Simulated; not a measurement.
Program: an electronic-structure code.

input.yaml

```yaml
accuracy: low
crystal:
  lattice:
    - [5.76414, 0.0, 0.0]
    - [-2.88207, 4.991892, 0.0]
    - [0.0, 0.0, 15.235805]
  atoms:
    - { symbol: W, position: [0.0, 0.0, 0.0656349] }
    - { symbol: C, position: [0.32613064, 0.15398163, 0.15596711] }
    - { symbol: W, position: [-0.0023001, 0.00736917, 0.25153565] }
    - { symbol: C, position: [0.30112217, 0.16400949, 0.33289694] }
    - { symbol: W, position: [0.0, 0.5, 0.0656349] }
    - { symbol: C, position: [0.3184195, 0.67645272, 0.14988154] }
    - { symbol: W, position: [-0.02555748, 0.48944077, 0.24924356] }
    - { symbol: C, position: [0.29869336, 0.64481634, 0.32715171] }
    - { symbol: W, position: [0.5, 0.0, 0.0656349] }
    - { symbol: C, position: [0.82747517, 0.16140361, 0.1495683] }
    - { symbol: W, position: [0.47628624, 0.00872171, 0.25722908] }
    - { symbol: C, position: [0.84222754, 0.19380616, 0.35070514] }
    - { symbol: W, position: [0.5, 0.5, 0.0656349] }
    - { symbol: C, position: [0.83558957, 0.66408481, 0.14827227] }
    - { symbol: W, position: [0.47763497, 0.50503125, 0.25746612] }
    - { symbol: C, position: [0.82292424, 0.6642288, 0.32570767] }
    - { symbol: O, position: [0.78219634, 0.14954801, 0.42372667] }
basis:
  ecutwfc: 420.0
kpoints:
  mp_grid: { grid: [3, 3, 1] }
hamiltonian:
  xc: pbesol
  pseudopotentials: { kind: paw, paw: { folder: soft_1 } }
scf:
  occupations: { method: fermi_dirac, width: 0.15 }
  lower_state_search: "off"
  max_iter: 55
md:
  timestep: 1
  n_steps: 25
  ensemble: nvt_langevin
  temperature: 1000.0
  initial_velocities: maxwell_boltzmann
  seed: 524009
  constraints: [{ sites: [0, 4, 8, 12] }]
  pressure: 1.0
```

Launched with:

```bash
$ dft run input.yaml --threads 2 --pin off --max-ram 5120MiB --backend cpu --events-out ev --progress --plain --runs-dir out
```

Task: What happens when this is run?

Result: The program refused the input.

```
Error: invalid value for `md.pressure`: only applies to ensemble: npt_langevin — drop it or switch ensemble
```

Run time: a run of the PBEsol dynamics calculation behind this (17 atoms in its input) lasted 0.03 s of wall time on 2 threads of Arm Neoverse V1. The host was shared with other jobs. The program was a development build.
